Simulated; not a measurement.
**PNO: short molecular dynamics**

Aim: for PNO, run short molecular dynamics at set temperatures.

Computed with an electronic-structure code (DFT PBEsol, scalar-relativistic, plane waves, PAW, unless a step's input says otherwise).

1 further run of the same task is left out (set aside as unsound or not needed).

## (1) Starting point

Symmetry: Cc, No. 9, monoclinic system. Conventional cell: a = 6.587 Å, b = 6.597 Å, c = 4.634 Å, α = 90.00°, β = 130.87°, γ = 90.00°. Around P (site symmetry 1) lie 2 N at 1.57 Å and 2 O at 1.61 Å. Around N (site symmetry 1) lie 2 P at 1.57 Å. O (site symmetry 1) is surrounded by 2 P at 1.61 Å.

As a file:

```
P N O
1.0
     6.58685    0.00000    0.00988
     0.00000   -6.59667    0.00000
    -0.51176    0.00000   -7.00945
P N O
8 8 8
Direct
  0.37011 0.86003 0.49985
  0.87011 0.36003 0.49985
  0.37011 0.36003 0.99985
  0.87011 0.86003 0.99985
  0.12011 0.13997 0.24985
  0.62011 0.63997 0.24985
  0.12011 0.63997 0.74985
  0.62011 0.13997 0.74985
  0.43615 0.67919 0.37419
  0.93615 0.17919 0.37419
  0.43615 0.17919 0.87419
  0.93615 0.67919 0.87419
  0.18615 0.32081 0.12419
  0.68615 0.82081 0.12419
  0.18615 0.82081 0.62419
  0.68615 0.32081 0.62419
  0.06874 0.93857 0.12596
  0.56874 0.43857 0.12596
  0.06874 0.43857 0.62596
  0.56874 0.93857 0.62596
  0.31874 0.06143 0.37596
  0.81874 0.56143 0.37596
  0.31874 0.56143 0.87596
  0.81874 0.06143 0.87596
```

It goes back to an entry of the Materials Project, which need not be the stable form.

It is built from the cell relaxed beforehand with the same method (12.69 Å³/atom).

## (2) The perfect supercell on the trajectory's mesh

The input, input.yaml:

```yaml
crystal:
  lattice:
    - [6.5868478603, 0.0, 0.0098798761]
    - [0.0, -6.596667391, 0.0]
    - [-0.5117633318, 0.0, -7.0094525193]
  atoms:
    - { symbol: P, position: [0.3701096149, 0.8600300705, 0.499850101] }
    - { symbol: P, position: [0.8701096149, 0.3600300705, 0.499850101] }
    - { symbol: P, position: [0.3701096149, 0.3600300705, 0.999850101] }
    - { symbol: P, position: [0.8701096149, 0.8600300705, 0.999850101] }
    - { symbol: P, position: [0.1201096149, 0.1399699295, 0.249850101] }
    - { symbol: P, position: [0.6201096149, 0.6399699295, 0.249850101] }
    - { symbol: P, position: [0.1201096149, 0.6399699295, 0.749850101] }
    - { symbol: P, position: [0.6201096149, 0.1399699295, 0.749850101] }
    - { symbol: "N", position: [0.436151215, 0.6791853752, 0.3741944041] }
    - { symbol: "N", position: [0.936151215, 0.1791853752, 0.3741944041] }
    - { symbol: "N", position: [0.436151215, 0.1791853752, 0.8741944041] }
    - { symbol: "N", position: [0.936151215, 0.6791853752, 0.8741944041] }
    - { symbol: "N", position: [0.186151215, 0.3208146248, 0.1241944041] }
    - { symbol: "N", position: [0.686151215, 0.8208146248, 0.1241944041] }
    - { symbol: "N", position: [0.186151215, 0.8208146248, 0.6241944041] }
    - { symbol: "N", position: [0.686151215, 0.3208146248, 0.6241944041] }
    - { symbol: O, position: [0.0687391701, 0.9385653171, 0.1259554948] }
    - { symbol: O, position: [0.5687391701, 0.4385653171, 0.1259554948] }
    - { symbol: O, position: [0.0687391701, 0.4385653171, 0.6259554948] }
    - { symbol: O, position: [0.5687391701, 0.9385653171, 0.6259554948] }
    - { symbol: O, position: [0.3187391701, 0.0614346829, 0.3759554948] }
    - { symbol: O, position: [0.8187391701, 0.5614346829, 0.3759554948] }
    - { symbol: O, position: [0.3187391701, 0.5614346829, 0.8759554948] }
    - { symbol: O, position: [0.8187391701, 0.0614346829, 0.8759554948] }
  symmetry: { detect: false }
basis:
  ecutwfc: 420
kpoints:
  mp_grid: { grid: [2, 2, 2], shift: [0.5, 0.5, 0.5] }
hamiltonian:
  xc: pbesol
scf:
  occupations: { method: gaussian, width: 0.02 }
output:
  forces: true
  stress: true
  eigenvalues: true
```

Command:

```
$ dft run input.yaml --threads 4 --pin off --max-ram 9216MiB --backend cpu --events-out ev --progress --plain --runs-dir out
```

The program printed, cut to the lines that bear on the results:

```text
Warning: RAYON_NUM_THREADS=4 ignored (pool sized by the plan → 4); use --threads N
[...]
Pseudopotentials: kind: paw
Pseudopotential: P, paw, valence charge 5, recommended cutoff 420 eV (normal), P.paw
Pseudopotential: N, paw, valence charge 5, recommended cutoff 420 eV (normal), N.paw
Pseudopotential: O, paw, valence charge 6, recommended cutoff 420 eV (normal), O.paw
Functional definition: PBEsol
[...]
Crystal: 24 atoms, lattice volume = 304.536 Å³
Basis set: ecut = 420 eV, 5911 PW (Γ), exchange–correlation on 90×90×96 points (8 copies of the dense FFT grid, shifted against one another)
Bands: 88, of which v1, the nominal top of the filled ones, is band 64 counted from 1 (63 counted from 0)
Symmetry: 1 space group operations
[...]
SCF converged after 8 iterations
Free energy (F): -13443.729862 eV
[...]
E sigma→0 (E₀):  -13443.729862 eV
Fermi energy:    6.664792 eV
[...]
--- Forces (eV/Å), atoms counted from 1 ---
  atom   1  P      0.00009070     0.00067427     0.00006852
  atom   2  P      0.00011283     0.00069070     0.00008493
  atom   3  P      0.00011632     0.00067019     0.00008294
  atom   4  P      0.00009528     0.00066342     0.00006311
  atom   5  P      0.00008043    -0.00066391     0.00005916
  atom   6  P      0.00011458    -0.00067671     0.00008412
  atom   7  P      0.00012704    -0.00068004     0.00009058
  atom   8  P      0.00011137    -0.00067938     0.00007765
[...]
--- Stress (GPa, compression-positive) ---
        0.010618       0.000007       0.004407
        0.000007       0.010402       0.000003
        0.004395       0.000003       0.012489
  P = ⅓ Tr σ = 0.0112 GPa (0.112 kbar)
--- Band table (eV) ---
[...]
```

Wall time 3.9 s (4 threads of Arm Neoverse V1, shared host); peak memory 0.74 GiB.

## (3) Molecular dynamics, 300 K

226 steps of 2 fs with a Langevin thermostat, velocities drawn for 300 K, at 1.00 times the reference volume.

input.yaml, as its differences from that of step 2:

```diff
@@ -30,3 +30,2 @@
     - { symbol: O, position: [0.8187391701, 0.0614346829, 0.8759554948] }
-  symmetry: { detect: false }
 basis:
@@ -38,3 +37,5 @@
 scf:
-  occupations: { method: gaussian, width: 0.02 }
+  occupations: { method: fermi_dirac, width: 0.0259 }
+  lower_state_search: "off"
+  convergence: { dr2_threshold: 1.0e-07 }
 output:
@@ -42,2 +43,9 @@
   stress: true
-  eigenvalues: true
+md:
+  timestep: 2.0
+  n_steps: 226
+  ensemble: nvt_langevin
+  temperature: 300.0
+  initial_velocities: maxwell_boltzmann
+  seed: 85325
+  friction: 0.02
```

Command:

```
$ dft run input.yaml --threads 4 --pin off --max-ram 9216MiB --backend cpu --events-out ev --progress --plain --runs-dir out
```

The program printed, cut to the lines that bear on the results:

```text
Warning: md: disabling space-group detection — thermal motion breaks the input geometry's symmetry, so no spatial operation reduces the k-mesh or symmetrises the density; time reversal is kept, so that k and −k are solved as one point where they differ and the mesh holds both, and exact [...]
Warning: output.stress: scf.convergence.dr2_threshold = 1e-7 eV (the SCF's general default) is looser than the 2.4e-9 eV advised for a printed stress (1e-10 eV for each atom of the cell: 24). What an SCF threshold leaves in a stress goes as its square root, and in the free energy as the [...]
Warning: RAYON_NUM_THREADS=4 ignored (pool sized by the plan → 4); use --threads N
[...]
Pseudopotentials: kind: paw
[...]
md step     6: t =    12.00 fs  T =   172.8 K  F+E_penalty+E_count = -13443.05171225 eV  E_kin = 0.535961 eV  P_inst = 0.1689 GPa  (6 SCF iters)
[...]
md step    12: t =    24.00 fs  T =   251.6 K  F+E_penalty+E_count = -13442.91843686 eV  E_kin = 0.780456 eV  P_inst = -0.3572 GPa  (6 SCF iters)
[...]
md step    18: t =    36.00 fs  T =   274.6 K  F+E_penalty+E_count = -13443.00432670 eV  E_kin = 0.851809 eV  P_inst = -0.3437 GPa  (6 SCF iters)
[...]
md step    24: t =    48.00 fs  T =   294.6 K  F+E_penalty+E_count = -13442.96695823 eV  E_kin = 0.914066 eV  P_inst = 0.1543 GPa  (7 SCF iters)
md step    25: t =    50.00 fs  T =   260.5 K  F+E_penalty+E_count = -13442.93093029 eV  E_kin = 0.808106 eV  P_inst = 0.0889 GPa  (6 SCF iters)
md step    26: t =    52.00 fs  T =   289.6 K  F+E_penalty+E_count = -13442.96573232 eV  E_kin = 0.898475 eV  P_inst = -0.0367 GPa  (7 SCF iters)
```

## (4) The output, continued: dynamics (nvt_langevin) at 300 K, volume x 1.0

The log, continued, cut to the lines that bear on the results:

```text
md step    27: t =    54.00 fs  T =   279.1 K  F+E_penalty+E_count = -13442.99198709 eV  E_kin = 0.865875 eV  P_inst = -0.1915 GPa  (6 SCF iters)
[...]
md step    56: t =   112.00 fs  T =   283.9 K  F+E_penalty+E_count = -13442.85852770 eV  E_kin = 0.880827 eV  P_inst = 1.6790 GPa  (7 SCF iters)
[...]
md step    85: t =   170.00 fs  T =   365.6 K  F+E_penalty+E_count = -13442.85153297 eV  E_kin = 1.134065 eV  P_inst = 0.3462 GPa  (6 SCF iters)
[...]
md step   114: t =   228.00 fs  T =   290.8 K  F+E_penalty+E_count = -13442.68182890 eV  E_kin = 0.902155 eV  P_inst = 0.7956 GPa  (6 SCF iters)
[...]
md step   141: t =   282.00 fs  T =   347.0 K  F+E_penalty+E_count = -13442.78381099 eV  E_kin = 1.076608 eV  P_inst = -1.4216 GPa  (6 SCF iters)
md step   142: t =   284.00 fs  T =   340.6 K  F+E_penalty+E_count = -13442.66667286 eV  E_kin = 1.056774 eV  P_inst = -1.4462 GPa  (7 SCF iters)
```

## (5) The output, continued: dynamics (nvt_langevin) at 300 K, volume x 1.0

Output, continued, cut to the lines that bear on the results:

```text
md step   143: t =   286.00 fs  T =   289.5 K  F+E_penalty+E_count = -13442.59036417 eV  E_kin = 0.898190 eV  P_inst = -1.5316 GPa  (7 SCF iters)
[...]
md step   164: t =   328.00 fs  T =   374.5 K  F+E_penalty+E_count = -13442.80946452 eV  E_kin = 1.161939 eV  P_inst = 2.7567 GPa  (6 SCF iters)
[...]
md step   185: t =   370.00 fs  T =   253.9 K  F+E_penalty+E_count = -13442.70984461 eV  E_kin = 0.787708 eV  P_inst = -1.8919 GPa  (6 SCF iters)
[...]
  atom   7  P      1.00209102    -1.72741759     1.41361335
  atom   8  P      0.15513421     1.99268470     0.62644541
[...]
--- Stress (GPa, compression-positive) ---
       -3.176362       0.672207       0.850764
        0.672211      -0.596809      -0.488647
        0.850754      -0.488646      -1.191917
  P = ⅓ Tr σ = -1.6550 GPa (-16.550 kbar)
--- MD trajectory: 226 steps, t = 0.0 → 452.0 fs ---
  final state: T = 255.0 K   F+E_penalty+E_count = -13442.94870630 eV   E_kin = 0.791182 eV
```

Run time: 12 min. Hardware: 4 threads of Arm Neoverse V1, shared host; peak memory 0.8 GiB.

## (6) Traces and frames

One row in 12; energies are changes from the first frame, and the pressure holds the kinetic part:

```tsv
time (fs)	T (K)	potential (meV/atom)	pressure (GPa)
0.0	288	0.0	0.3
24.0	252	33.8	-0.4
48.0	295	31.8	0.2
72.0	261	34.2	-1.1
96.0	274	36.4	2.7
120.0	328	34.6	0.7
144.0	308	43.2	1.8
168.0	330	41.0	0.3
192.0	320	46.4	0.4
216.0	309	40.7	0.1
240.0	305	46.8	0.9
264.0	303	35.7	1.0
288.0	298	48.0	-1.6
312.0	285	54.0	0.3
336.0	314	36.4	4.1
360.0	270	39.0	-0.2
384.0	344	34.3	-1.4
408.0	242	33.9	1.8
432.0	296	26.5	0.0
```

Frames as positions (Å) and forces (eV/Å):

```xyz
24
Lattice="6.587 0.000 0.010 0.000 -6.597 0.000 -0.512 0.000 -7.009" Properties=species:S:1:pos:R:3:forces:R:3 pbc="T T T" time_fs=302.0 T_K=334
P     2.234   -5.666   -3.452   -0.502    0.446   -2.231
P     5.438   -2.460   -3.578    2.196   -0.959    2.028
P     2.016   -2.330   -7.075    2.185   -1.159    1.283
P     5.212   -5.768   -7.044    0.334   -0.590    0.241
P     0.679   -1.028   -1.823    1.045   -1.393   -0.123
P     3.992   -4.228   -1.764    0.906   -1.136    1.197
P     0.539   -4.232   -5.322   -0.760   -1.636   -0.328
P     3.636   -0.971   -5.282    1.267    0.991    0.780
N     2.646   -4.455   -2.536    0.126   -0.600   -0.694
N     5.965   -1.329   -2.613   -0.094   -0.060   -0.474
N     2.349   -1.065   -6.159   -0.646   -1.885   -1.006
N     5.887   -4.585   -6.274    0.410    0.415    0.880
N     1.430   -2.270   -1.102   -3.125    1.850   -1.626
N     4.428   -5.502   -0.881    0.127    0.782   -0.427
N     1.036   -5.444   -4.456   -0.511    0.683    0.259
N     4.183   -2.187   -4.393   -2.047    0.901   -1.463
O     0.370   -6.386   -0.927   -0.067    0.562    0.693
O     3.881   -2.905   -0.886   -0.839    0.759    0.924
O     0.157   -3.001   -4.361   -0.070    0.496   -0.956
O     3.410   -6.174   -4.503    0.616   -0.226    1.456
O     1.908   -0.410   -2.709   -0.165   -0.808    0.661
O     5.247   -3.839   -2.684   -0.576    0.526   -0.528
O     1.810   -3.683   -6.145   -0.436    0.836   -0.162
O     4.894   -0.573   -6.192    0.624    1.204   -0.384
24
Lattice="6.587 0.000 0.010 0.000 -6.597 0.000 -0.512 0.000 -7.009" Properties=species:S:1:pos:R:3:forces:R:3 pbc="T T T" time_fs=452.0 T_K=255
P     2.183   -5.598   -3.519    0.542   -0.588   -1.104
P     5.501   -2.321   -3.495    0.204   -0.048    0.276
P     2.036   -2.344   -7.028   -0.884   -1.504   -0.827
P     5.299   -5.707   -7.033    0.872    1.202   -1.759
P     0.813   -0.975   -1.786   -0.237    2.837   -0.670
P     4.017   -4.211   -1.773   -1.281   -0.593   -0.653
P     0.453   -4.117   -5.328    1.002   -1.727    1.414
P     3.728   -0.900   -5.259    0.155    1.993    0.626
N     2.667   -4.437   -2.623    1.783    0.935    1.197
N     6.091   -1.182   -2.580   -1.539   -0.771   -1.128
N     2.442   -1.182   -6.095    0.328    0.549   -0.451
N     5.868   -4.436   -6.283   -1.104   -0.339   -0.095
N     1.271   -2.166   -0.947    1.241   -0.795    1.217
N     4.479   -5.425   -0.897    1.414   -0.692    0.903
N     0.925   -5.347   -4.394   -1.143    1.410   -1.124
N     4.170   -2.054   -4.327    1.340   -0.841    0.905
O     0.591   -6.186   -0.952   -1.853   -0.231    1.101
O     3.763   -2.877   -0.926    0.082    0.615    0.644
O     0.154   -2.774   -4.453   -0.263   -0.614   -0.454
O     3.437   -6.126   -4.437    0.358   -0.159   -0.473
O     1.978   -0.370   -2.763   -0.448   -1.510    1.170
O     5.260   -3.703   -2.634    0.220    0.686   -0.903
O     1.756   -3.690   -6.164    0.010    0.657    0.004
O     5.057   -0.388   -6.117   -0.800   -0.471    0.183
```

Pair distribution functions g(r) over the second half, up to half the cell's height:

```tsv
r (Å)	N-P	O-P	O-O	N-O
1.35	0.0	0.0	0.0	0.0
1.45	0.2	0.0	0.0	0.0
1.55	21.7	7.6	0.0	0.0
1.65	2.9	15.5	0.0	0.0
1.75	0.0	0.1	0.0	0.0
1.85	0.0	0.0	0.0	0.0
1.95	0.0	0.0	0.0	0.0
2.05	0.0	0.0	0.0	0.0
2.15	0.0	0.0	0.0	0.0
2.25	0.0	0.0	0.1	0.0
2.35	0.0	0.0	1.7	0.0
2.45	0.0	0.0	5.6	1.1
2.55	0.0	0.0	2.5	8.1
2.65	0.0	0.0	0.1	7.4
2.75	0.0	0.0	0.0	1.3
2.85	0.0	0.0	0.0	0.1
2.95	0.0	0.0	0.0	0.0
3.05	0.0	0.2	0.0	0.1
3.15	0.0	1.2	0.0	0.5
```

(Continued in part 2 of 3.)
